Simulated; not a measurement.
# SnO2: a test of stability by relaxation and further scans, part 3 of 3

The task, for SnO2: break the symmetry and see whether a relaxation comes back and disturb the structure and relax it again.

DFT LDA, scalar-relativistic, plane waves, PAW. Earlier steps stand in the parts before.

## Step 10: Relaxing from there

The input, input.yaml:

```yaml
crystal:
  lattice:
    - [1.603915691, -2.7780634678, 0.0]
    - [3.2078313819, 0.0, 0.0]
    - [1.603915691, -0.9260211559, 8.1627618294]
  atoms:
    - { symbol: Sn, position: [0.9336592662, 0.7055226102, 0.7288490985] }
    - { symbol: Sn, position: [0.4336592662, 0.2055226102, 0.2288490985] }
    - { symbol: O, position: [0.7855750942, 0.8996434222, 0.3783612689] }
    - { symbol: O, position: [0.2855750942, 0.3996434222, 0.8783612689] }
    - { symbol: O, position: [0.5307656396, 0.6448339676, 0.1427896325] }
    - { symbol: O, position: [0.0307656396, 0.1448339676, 0.6427896325] }
basis:
  ecutwfc: 420
kpoints:
  mp_grid: { grid: [12, 12, 8] }
hamiltonian:
  xc: lda
scf:
  occupations: { method: gaussian, width: 0.05 }
output:
  forces: true
  stress: true
  eigenvalues: true
relax:
  adjacent_minimum: "off"
  f_tol: 0.01
  max_steps: 80
  cell: { stress_tol: 0.1 }
```

Launch:

```sh
$ dft run input.yaml --threads 2 --pin off --max-ram 5120MiB --backend cpu --events-out ev --progress --plain --runs-dir out
```

The program printed:

```text
Warning: RAYON_NUM_THREADS=2 ignored (pool sized by the plan → 2); use --threads N
Engine: dft, x86_64-unknown-linux-gnu
Pseudopotentials: kind: paw
Pseudopotential: Sn, paw, valence charge 14, recommended cutoff 420 eV (normal), Sn.paw
Pseudopotential: O, paw, valence charge 6, recommended cutoff 420 eV (normal), O.paw
Functional definition: SPW92
  exchange = slater_x
  correlation = pw_c
Crystal: 6 atoms, lattice volume = 72.743 Å³
Basis set: ecut = 420 eV, 1449 PW (Γ)
Bands: 32, of which v1, the nominal top of the filled ones, is band 26 counted from 1 (25 counted from 0)
Symmetry: 2 space group operations
Space group: P1 (ITA 1), of the structure as read, at distance tolerance 4.2e-5 Å
k-points: 580 of 1152 (time reversal used)
Non-local potential: Sn, projectors of the file, l = 0: 2, l = 1: 2, l = 2: 2, l = 3: 2
Non-local potential: O, projectors of the file, l = 0: 2, l = 1: 2, l = 2: 1
PAW form: soft (Blöchl's): semilocal exchange-correlation on the pseudo side does not see the compensation charge
PAW frozen core: Sn, regenerated for the run's functional, and the local potential with it (the file was generated under x = pbe(κ = 0.804, μ = 0.2195149727645171), c = pbe(β = 0.06672455060314922))
PAW frozen core: O, regenerated for the run's functional, and the local potential with it (the file was generated under x = pbe(κ = 0.804, μ = 0.2195149727645171), c = pbe(β = 0.06672455060314922))
PAW one-centre angular grid: Sn, 590 points (default); XC on 64 Gauss nodes
PAW one-centre angular grid: O, 110 points (default); XC on 64 Gauss nodes
Initial density: superposition of atomic densities (neutral atoms: chi_scale 0, normalization atom), corrected by the library's trained network
Initial wavefunctions: pseudopotential atomic-orbital guess
Functional: x = slater, c = lda
SCF iter   1: F=—  HF=-13967.990252 eV  |F-HF|=—  |Δ(HF+E_count)|=         —  Δρ=1.91e-2  dr2=2.30e-1  ethr=1.77e-3  ⟨swp⟩=7.2  Hψ=93366  notcnv=0
preconditioner: auto → Resta (q_TF=auto, 2.580 Å⁻¹)  ε∞=3.7  [insulator: Δε(μ)=1.000 eV  Ē_g=18.966 eV  σ=0.050 eV  W_gap=1.00  n_scr=24 (ndim 8)  ℏωp=31.4 eV  f_vac=0.045  D(μ)=0.00/eV (n_scr^D=0)  ε∞_Penn≈3.7]
SCF iter   2: F=—  HF=-13967.926619 eV  |F-HF|=—  |Δ(HF+E_count)|=   6.36e-2  Δρ=5.95e-3  dr2=1.18e-2  ethr=4.42e-4  ⟨swp⟩=2.7  Hψ=34176  notcnv=0  defer=1119
SCF iter   3: F=—  HF=-13967.922967 eV  |F-HF|=—  |Δ(HF+E_count)|=   3.65e-3  Δρ=2.62e-3  dr2=3.43e-3  ethr=2.28e-5  ⟨swp⟩=2.7  Hψ=33945  notcnv=0  defer=1119
SCF iter   4: F=—  HF=-13967.922210 eV  |F-HF|=—  |Δ(HF+E_count)|=   7.58e-4  Δρ=1.17e-3  dr2=8.34e-4  ethr=6.60e-6  ⟨swp⟩=2.7  Hψ=27520  notcnv=0  defer=1119
SCF iter   5: F=—  HF=-13967.922042 eV  |F-HF|=—  |Δ(HF+E_count)|=   1.67e-4  Δρ=2.96e-4  dr2=4.08e-5  ethr=1.60e-6  ⟨swp⟩=2.0  Hψ=23375  notcnv=0  defer=1119
SCF iter   6: F=—  HF=-13967.922040 eV  |F-HF|=—  |Δ(HF+E_count)|=   2.47e-6  Δρ=7.94e-5  dr2=2.81e-6  ethr=7.84e-8  ⟨swp⟩=2.4  Hψ=27839  notcnv=0  defer=1119
SCF iter   7: F=-13967.922040 eV  HF=-13967.922040 eV  |F-HF|=7.15e-9  |Δ(HF+E_count)|=   8.18e-7  Δρ=1.10e-5  dr2=8.08e-8  ethr=1.92e-10  ⟨swp⟩=9.2  Hψ=103152  notcnv=0
SCF 1 converged in 7 iterations: F = -13967.922040 eV  dr2 = 8.08e-8
relax step   1: F+E_penalty+E_count = -13967.92204041 eV  Δ(F+E_penalty+E_count) = +0.000e0 eV  max|allowed force component| = 1.437e1 eV/Å  Δτ_max = 0.0000 Å  P = +75.828 GPa  Ω = 72.743 Å³  (7 SCF iters, dr2 threshold 1.00e-7 eV, accepted)
Crystal: 6 atoms, lattice volume = 77.113 Å³
Basis set: ecut = 420 eV, 1519 PW (Γ)
Initial density: handed on by an earlier stage of this run
Initial wavefunctions: those handed on with the density
iter 1 solved again at ethr=2.56e-3 eV; its pass at ethr=3.10e-3 eV (dr2=1.33e0 eV) is discarded
SCF iter   1: F=—  HF=-13975.636347 eV  |F-HF|=—  |Δ(HF+E_count)|=         —  Δρ=4.77e-2  dr2=1.34e0  ethr=2.56e-3  ⟨swp⟩=1.0  Hψ=118559  notcnv=0
preconditioner: auto → Kerker (q_TF=auto, 2.555 Å⁻¹)  [metal: Δε(μ)=0.046 eV  Ē_g=18.099 eV  σ=0.050 eV  W_gap=0.44  n_scr=28 (ndim 8)  ℏωp=30.5 eV  f_vac=0.052  D(μ)=0.06/eV (n_scr^D=0)]
SCF iter   2: F=—  HF=-13975.245940 eV  |F-HF|=—  |Δ(HF+E_count)|=   3.90e-1  Δρ=1.53e-2  dr2=1.27e-1  ethr=2.56e-3  ⟨swp⟩=2.1  Hψ=28334  notcnv=0
preconditioner: auto → Resta (q_TF=auto, 2.555 Å⁻¹)  ε∞=3.8  [insulator: Δε(μ)=0.281 eV  Ē_g=18.142 eV  σ=0.050 eV  W_gap=1.00  n_scr=28 (ndim 8)  ℏωp=30.5 eV  f_vac=0.051  D(μ)=0.00/eV (n_scr^D=0)  ε∞_Penn≈3.8]
SCF iter   3: F=—  HF=-13975.209457 eV  |F-HF|=—  |Δ(HF+E_count)|=   3.65e-2  Δρ=5.67e-3  dr2=2.31e-2  ethr=2.43e-4  ⟨swp⟩=2.2  Hψ=40099  notcnv=0  defer=935
SCF iter   4: F=—  HF=-13975.205596 eV  |F-HF|=—  |Δ(HF+E_count)|=   3.86e-3  Δρ=4.00e-3  dr2=9.95e-3  ethr=4.45e-5  ⟨swp⟩=2.9  Hψ=34710  notcnv=0  defer=975
SCF iter   5: F=—  HF=-13975.203878 eV  |F-HF|=—  |Δ(HF+E_count)|=   1.72e-3  Δρ=1.11e-3  dr2=1.10e-3  ethr=1.91e-5  ⟨swp⟩=2.0  Hψ=26082  notcnv=0  defer=975
SCF iter   6: F=—  HF=-13975.203744 eV  |F-HF|=—  |Δ(HF+E_count)|=   1.34e-4  Δρ=3.02e-4  dr2=9.02e-5  ethr=2.12e-6  ⟨swp⟩=2.2  Hψ=20738  notcnv=0  defer=975
SCF iter   7: F=—  HF=-13975.203743 eV  |F-HF|=—  |Δ(HF+E_count)|=   8.31e-7  Δρ=6.14e-5  dr2=3.08e-6  ethr=1.73e-7  ⟨swp⟩=2.6  Hψ=33884  notcnv=0  defer=975
SCF iter   8: F=-13975.203744 eV  HF=-13975.203744 eV  |F-HF|=1.21e-8  |Δ(HF+E_count)|=   1.25e-6  Δρ=1.22e-5  dr2=1.32e-7  ethr=1.15e-9  ⟨swp⟩=9.9  Hψ=90812  notcnv=0
SCF 2 converged in 8 iterations: F = -13975.203744 eV  dr2 = 1.32e-7
relax step   2: F+E_penalty+E_count = -13975.20374444 eV  Δ(F+E_penalty+E_count) = -7.282e0 eV  max|allowed force component| = 4.703e0 eV/Å  Δτ_max = 0.1439 Å  P = +13.266 GPa  Ω = 77.113 Å³  energy of the carried Pulay correction = -3.765e-2 eV  (8 SCF iters, dr2 threshold 6.00e-7 eV, accepted)
Crystal: 6 atoms, lattice volume = 73.167 Å³
Basis set: ecut = 420 eV, 1471 PW (Γ)
iter 1 solved again at ethr=9.44e-4 eV; its pass at ethr=3.10e-3 eV (dr2=4.91e-1 eV) is discarded
SCF iter   1: F=—  HF=-13978.015785 eV  |F-HF|=—  |Δ(HF+E_count)|=         —  Δρ=3.49e-2  dr2=4.92e-1  ethr=9.44e-4  ⟨swp⟩=1.0  Hψ=108618  notcnv=0
preconditioner: auto → Resta (q_TF=auto, 2.577 Å⁻¹)  ε∞=3.8  [insulator: Δε(μ)=0.631 eV  Ē_g=18.547 eV  σ=0.050 eV  W_gap=1.00  n_scr=26 (ndim 8)  ℏωp=31.3 eV  f_vac=0.039  D(μ)=0.00/eV (n_scr^D=0)  ε∞_Penn≈3.8]
SCF iter   2: F=—  HF=-13977.834203 eV  |F-HF|=—  |Δ(HF+E_count)|=   1.82e-1  Δρ=1.41e-2  dr2=7.35e-2  ethr=9.44e-4  ⟨swp⟩=2.1  Hψ=37176  notcnv=0
SCF iter   3: F=—  HF=-13977.809395 eV  |F-HF|=—  |Δ(HF+E_count)|=   2.48e-2  Δρ=4.53e-3  dr2=9.78e-3  ethr=1.41e-4  ⟨swp⟩=2.0  Hψ=37123  notcnv=0
SCF iter   4: F=—  HF=-13977.808125 eV  |F-HF|=—  |Δ(HF+E_count)|=   1.27e-3  Δρ=1.59e-3  dr2=2.16e-3  ethr=1.88e-5  ⟨swp⟩=2.9  Hψ=35601  notcnv=0
SCF iter   5: F=—  HF=-13977.808052 eV  |F-HF|=—  |Δ(HF+E_count)|=   7.32e-5  Δρ=1.22e-3  dr2=9.37e-4  ethr=4.16e-6  ⟨swp⟩=2.2  Hψ=25291  notcnv=0
SCF iter   6: F=—  HF=-13977.807872 eV  |F-HF|=—  |Δ(HF+E_count)|=   1.80e-4  Δρ=2.42e-4  dr2=4.79e-5  ethr=1.80e-6  ⟨swp⟩=2.1  Hψ=23960  notcnv=0
SCF iter   7: F=—  HF=-13977.807868 eV  |F-HF|=—  |Δ(HF+E_count)|=   3.93e-6  Δρ=6.21e-5  dr2=2.91e-6  ethr=9.21e-8  ⟨swp⟩=2.7  Hψ=35278  notcnv=0
SCF iter   8: F=-13977.807869 eV  HF=-13977.807869 eV  |F-HF|=1.50e-9  |Δ(HF+E_count)|=   1.69e-6  Δρ=1.04e-5  dr2=6.43e-8  ethr=1.15e-9  ⟨swp⟩=6.7  Hψ=84847  notcnv=0
SCF 3 converged in 8 iterations: F = -13977.807869 eV  dr2 = 6.43e-8
relax step   3: F+E_penalty+E_count = -13977.80786944 eV  Δ(F+E_penalty+E_count) = -2.604e0 eV  max|allowed force component| = 3.150e0 eV/Å  Δτ_max = 0.2000 Å  P = +2.430 GPa  Ω = 73.167 Å³  energy of the carried Pulay correction = -3.753e-3 eV  (8 SCF iters, dr2 threshold 6.00e-7 eV, accepted)
[... from here on, the SCF cycles and remarks between the steps are left out ...]
relax step   4: F+E_penalty+E_count = -13979.17648514 eV  Δ(F+E_penalty+E_count) = -1.369e0 eV  max|allowed force component| = 3.826e-1 eV/Å  Δτ_max = 0.2000 Å  P = +2.300 GPa  Ω = 70.786 Å³  energy of the carried Pulay correction = +1.761e-2 eV  (8 SCF iters, dr2 threshold 6.00e-7 eV, accepted)
relax step   5: F+E_penalty+E_count = -13979.22174482 eV  Δ(F+E_penalty+E_count) = -4.526e-2 eV  max|allowed force component| = 1.001e-2 eV/Å  Δτ_max = 0.0297 Å  P = +0.068 GPa  Ω = 72.102 Å³  energy of the carried Pulay correction = +5.716e-3 eV  (7 SCF iters, dr2 threshold 6.00e-7 eV, accepted)
relax step   6: F+E_penalty+E_count = -13979.22131317 eV  Δ(F+E_penalty+E_count) = +4.317e-4 eV  max|allowed force component| = 5.594e-2 eV/Å  Δτ_max = 0.0057 Å  P = -0.113 GPa  Ω = 72.581 Å³  energy of the carried Pulay correction = +1.436e-3 eV  (6 SCF iters, dr2 threshold 6.00e-7 eV, accepted)
relax step   7: F+E_penalty+E_count = -13979.21973239 eV  Δ(F+E_penalty+E_count) = +1.581e-3 eV  max|allowed force component| = 3.955e-3 eV/Å  Δτ_max = 0.0065 Å  P = +0.125 GPa  Ω = 72.931 Å³  energy of the carried Pulay correction = -1.666e-3 eV  (6 SCF iters, dr2 threshold 4.33e-7 eV, accepted)
relax step   8: F+E_penalty+E_count = -13979.21900094 eV  Δ(F+E_penalty+E_count) = +7.315e-4 eV  max|allowed force component| = 2.121e-3 eV/Å  Δτ_max = 0.0009 Å  P = -0.011 GPa  Ω = 73.017 Å³  energy of the carried Pulay correction = -2.429e-3 eV  (5 SCF iters, dr2 threshold 6.56e-8 eV, accepted)
relax step   9: F+E_penalty+E_count = -13979.22103465 eV  Δ(F+E_penalty+E_count) = -2.034e-3 eV  max|allowed force component| = 2.280e-3 eV/Å  Δτ_max = 0.0000 Å  P = -0.259 GPa  Ω = 73.017 Å³  stress off target by 2.80e-1 GPa  SCF on the basis re-selected at this cell (its energy is not comparable with the rows above)  (5 SCF iters)
relax step  10: F+E_penalty+E_count = -13979.22265238 eV  Δ(F+E_penalty+E_count) = -1.618e-3 eV  max|allowed force component| = 4.819e-4 eV/Å  Δτ_max = 0.0019 Å  P = -0.005 GPa  Ω = 72.810 Å³  energy of the carried Pulay correction = +1.469e-3 eV  (4 SCF iters, dr2 threshold 1.96e-7 eV, accepted)
iter 1 solved again at ethr=4.21e-8 eV; its pass at ethr=3.10e-3 eV (dr2=2.19e-5 eV) is discarded
SCF iter   1: F=—  HF=-13979.221146 eV  |F-HF|=—  |Δ(HF+E_count)|=         —  Δρ=4.13e-5  dr2=3.31e-7  ethr=4.21e-8  ⟨swp⟩=3.4  Hψ=135316  notcnv=0
preconditioner: auto → Resta (q_TF=auto, 2.579 Å⁻¹)  ε∞=3.8  [insulator: Δε(μ)=1.561 eV  Ē_g=18.892 eV  σ=0.050 eV  W_gap=1.00  n_scr=24 (ndim 8)  ℏωp=31.4 eV  f_vac=0.050  D(μ)=0.00/eV (n_scr^D=0)  ε∞_Penn≈3.8]
SCF iter   2: F=—  HF=-13979.221145 eV  |F-HF|=—  |Δ(HF+E_count)|=   8.17e-7  Δρ=1.85e-5  dr2=9.77e-8  ethr=6.36e-10  ⟨swp⟩=2.1  Hψ=27363  notcnv=0
SCF iter   3: F=—  HF=-13979.221145 eV  |F-HF|=—  |Δ(HF+E_count)|=   1.55e-8  Δρ=8.72e-6  dr2=2.61e-8  ethr=1.88e-10  ⟨swp⟩=1.0  Hψ=18616  notcnv=0
SCF iter   4: F=—  HF=-13979.221145 eV  |F-HF|=—  |Δ(HF+E_count)|=   8.62e-9  Δρ=1.22e-6  dr2=1.17e-9  ethr=5.03e-11  ⟨swp⟩=1.1  Hψ=19097  notcnv=0
SCF iter   5: F=-13979.221145 eV  HF=-13979.221145 eV  |F-HF|=4.00e-11  |Δ(HF+E_count)|=  4.37e-10  Δρ=3.34e-7  dr2=6.14e-11  ethr=1.00e-12  ⟨swp⟩=5.7  Hψ=73988  notcnv=0
SCF 11 converged in 5 iterations: F = -13979.221145 eV  dr2 = 6.14e-11
relax step  11: F+E_penalty+E_count = -13979.22114521 eV  Δ(F+E_penalty+E_count) = +1.507e-3 eV  max|allowed force component| = 4.805e-4 eV/Å  Δτ_max = 0.0000 Å  P = -0.034 GPa  Ω = 72.810 Å³  stress off target by 6.17e-2 GPa  SCF on the basis re-selected at this cell (its energy is not comparable with the rows above)  (5 SCF iters)
basis re-selected at this cell: Δ(F+E_penalty+E_count) = +1.507e-3 eV, ΔP = -0.028 GPa vs the last step (what re-selecting the basis moved, of the pressure what is left beyond the Pulay correction that the steps carried, after the strain that the cell walked since its last selection, with what the two solves' SCF thresholds leave and, on support functions, any second-order correction that the steps lacked; it is no measure of the basis error at this ecutwfc). This SCF's stress stands 6.17e-2 GPa from its target on what of the cell is left free (relax.cell.stress_tol is 1.00e-1 GPa) and its largest allowed force component is 4.80e-4 eV/Å (relax.f_tol is 1.00e-2 eV/Å): within both
SCF converged after 5 iterations
Free energy (F): -13979.221145 eV
Harris-Foulkes:  -13979.221145 eV  (|F-HF|=4.00e-11)
Internal energy: -13979.221145 eV  (E = F + TS)
E sigma→0 (E₀):  -13979.221145 eV
Fermi energy:    9.513472 eV
--- Per-component energies (eV) ---
  E_band       = -144.510277
  E_kinetic    = 1079.811437
  E_local      = -3039.722442  (includes V_loc(G=0)·N_el)
  E_nonlocal   = 149.873161
  E_hartree    = 1560.514592
  E_xc         = -1043.099903
  E_vxc        = -565.653565  (∫ρ·V_xc dr)
  E_paw        = -8599.160913  (= ΣΔE_a)
  E_vpaw       = -889.857861  (= ΣTr[D̂ρ^β])
  E_aug_tail   = 0.009927  (compensation charges beyond the density's cutoff)
  E_ewald      = -4088.684486
  E_core_change = 1.237482  (= ΣΔE_core)
  E_smearing   = -0.000000  (= −TS)
  E_closure    = 0.000000  (closes the sum)
  Σ components = -13979.221145   (vs F -13979.221145, Δ=0.00e0)
--- Forces (eV/Å), atoms counted from 1 ---
  atom   1  Sn     0.00021082    -0.00048049    -0.00024712
  atom   2  Sn     0.00021082    -0.00048049    -0.00024712
  atom   3  O     -0.00037832     0.00014463     0.00045508
  atom   4  O     -0.00037832     0.00014463     0.00045508
  atom   5  O      0.00016751     0.00033582    -0.00020874
  atom   6  O      0.00016751     0.00033582    -0.00020874
  max |Σ_I F_I| component: 1.56e-6 eV/Å
--- Stress (GPa, compression-positive) ---
       -0.019969       0.000812      -0.002827
        0.000812      -0.019624      -0.000998
       -0.002827      -0.000998      -0.061473
  P = ⅓ Tr σ = -0.0337 GPa (-0.337 kbar)
--- Band table (eV; the first three rows and the last of 580) ---
  k-point 0: bands = ["-11.5369", "-11.5316", "-11.2375", "-11.2375", "-11.2350", "-11.2350", "-10.9832", "-10.9832", "-10.9818", "-10.9818", "-9.7204", "-9.2580", "-7.8929", "-7.3006", "4.4268", "5.1635", "6.4193", "6.7884", "6.7886", "7.0856", "7.0859", "7.3256", "7.3256", "7.5413", "7.5413", "8.7328", "10.2941", "12.5119", "13.9740", "14.6034", "19.2311", "19.2313"]
  k-point 1: bands = ["-11.5367", "-11.5318", "-11.2374", "-11.2374", "-11.2351", "-11.2351", "-10.9832", "-10.9832", "-10.9819", "-10.9819", "-9.7070", "-9.2827", "-7.8633", "-7.3188", "4.4425", "5.1055", "6.5138", "6.7967", "6.7969", "7.0651", "7.0653", "7.3430", "7.3430", "7.5364", "7.5364", "8.5867", "10.4443", "12.4446", "14.0007", "14.5839", "19.2523", "19.2525"]
  k-point 2: bands = ["-11.5360", "-11.5323", "-11.2371", "-11.2371", "-11.2354", "-11.2354", "-10.9830", "-10.9830", "-10.9820", "-10.9820", "-9.6677", "-9.3479", "-7.7840", "-7.3721", "4.4906", "4.9718", "6.7560", "6.8200", "6.8202", "7.0175", "7.0177", "7.3827", "7.3827", "7.5219", "7.5219", "8.2540", "10.7872", "12.2530", "14.0765", "14.5255", "19.3144", "19.3146"]
  k-point 579: bands = ["-12.1236", "-12.1236", "-11.1562", "-11.1562", "-11.1051", "-11.1051", "-10.9379", "-10.9379", "-10.8602", "-10.8602", "-8.3321", "-8.3321", "-6.2723", "-6.2723", "1.7612", "1.7612", "3.8342", "3.8342", "5.0504", "5.0504", "7.0742", "7.0742", "7.8974", "7.8974", "8.0696", "8.0696", "13.8386", "13.8386", "16.0435", "16.0435", "18.8867", "18.8867"]
--- Relaxed structure (9 steps of the walk, 9 accepted, 2 SCFs on fresh bases) ---
  F+E_penalty+E_count = -13979.22114521 eV   max|allowed force component| = 4.805e-4 eV/Å   (the final SCF, on the basis selected at the relaxed cell)
  cell:  # Å, volume = 72.8100 Å³
    - [1.6037542617657181, -2.7777725076677116, 1.591129877756014e-5]
    - [3.2074919745381405, -9.55450800498464e-6, 3.788480943532735e-5]
    - [1.603845148501512, -0.9259184477507242, 8.172041501355391]
  atoms:
    - { symbol: Sn, position: [0.7499922517172348, 0.7500004553836466, 0.750001272003639] }
    - { symbol: Sn, position: [0.24999225171723494, 0.2500004553836464, 0.25000127200363886] }
    - { symbol: O, position: [0.8774354933956444, 0.8774348142771414, 0.3676976179347427] }
    - { symbol: O, position: [0.37743549339564436, 0.3774348142771413, 0.8676976179347426] }
    - { symbol: O, position: [0.6225722548871205, 0.6225647303392127, 0.1323011099616183] }
    - { symbol: O, position: [0.12257225488712054, 0.12256473033921275, 0.6323011099616183] }
```

Wall time 5.4 min (2 threads of Intel Xeon 6975P-C (Granite Rapids), shared host); peak memory 1.3 GiB.

Relaxation path:

```
step  E - E(step 1) (eV/cell)  largest force component (eV/Å)  pressure (GPa)  volume (Å³)
   1                   0.0000                         14.3708           75.83        72.74
   2                  -7.2817                          4.7033           13.27        77.11
   3                  -9.8858                          3.1496            2.43        73.17
   4                 -11.2544                          0.3826            2.30        70.79
   5                 -11.2997                          0.0100            0.07        72.10
   6                 -11.2993                          0.0559           -0.11        72.58
   7                 -11.2977                          0.0040            0.12        72.93
   8                 -11.2970                          0.0021           -0.01        73.02
   9                 -11.2990                          0.0023           -0.26        73.02
  10                 -11.3006                          0.0005           -0.01        72.81
  11                 -11.2991                          0.0005           -0.03        72.81
```

Step 1 is the start. Steps 9, 11 each repeat the geometry before them on a plane-wave basis chosen anew, so the energy can jump there without any move. The walk judges its steps with a correction for the finite basis (Pulay term) that this column leaves out, so accepted steps can climb here and lower ones be refused.

|  | before | after | change |
| --- | --- | --- | --- |
| a (Å) | 3.208 | 3.207 | 0.0 % |
| b (Å) | 3.208 | 3.207 | 0.0 % |
| c (Å) | 8.370 | 8.379 | +0.1 % |
| α (°) | 78.95 | 78.96 | 0.0 % |
| β (°) | 78.95 | 78.97 | 0.0 % |
| volume (Å³/atom) | 12.12 | 12.14 | +0.1 % |
| shortest distance (Å) | 1.602 | 2.087 | +30.3 % |
| space group (0.01 Å) | P1 | R-3m | changed |

## Step 11: What came out

This closing draws on all 3 parts. Changes of volume or cell count from the first structure of part 1.

| quantity | value |
| --- | --- |
| cost of the disturbance (test of stability by relaxation, step 3) | 274.9 meV/atom |
| end of the relaxation, from the reference (test of stability by relaxation, step 3) | -0.0 meV/atom |
| final space group (test of stability by relaxation, step 3) | R-3m (tolerance 0.05 Å; reference R-3m) |
| volume change (test of stability by relaxation, step 3) | -0.06 % |
| cost of the disturbance (symmetry broken, then relaxed, step 8) | 1883.2 meV/atom |
| end of the relaxation, from the reference (symmetry broken, then relaxed, step 8) | +0.0 meV/atom |
| final space group (symmetry broken, then relaxed, step 8) | R-3m (tolerance 0.05 Å; reference R-3m) |
| volume change (symmetry broken, then relaxed, step 8) | +0.09 % |
| step 5, run with mp_grid.grid [18, 18, 18], mp_grid.shift [0.5, 0.5, 0.5] (against step 4) | 0.0 meV/atom; the gap on the mesh goes from 1.43 to 1.47 eV |

Test of stability by relaxation, step 3: the relaxation returns to the undisturbed structure, within 1.5 meV/atom: a sign of a true local minimum against this disturbance. Symmetry broken, then relaxed, step 8: the relaxation returns to the undisturbed structure, within 1.5 meV/atom: a sign of a true local minimum against this disturbance. Where forces pass 15 eV/Å atoms stand far too close, the PAW spheres overlap strongly and those numbers are rough.

Spin-orbit coupling is left out, though the cell holds Sn; it can move the gap.
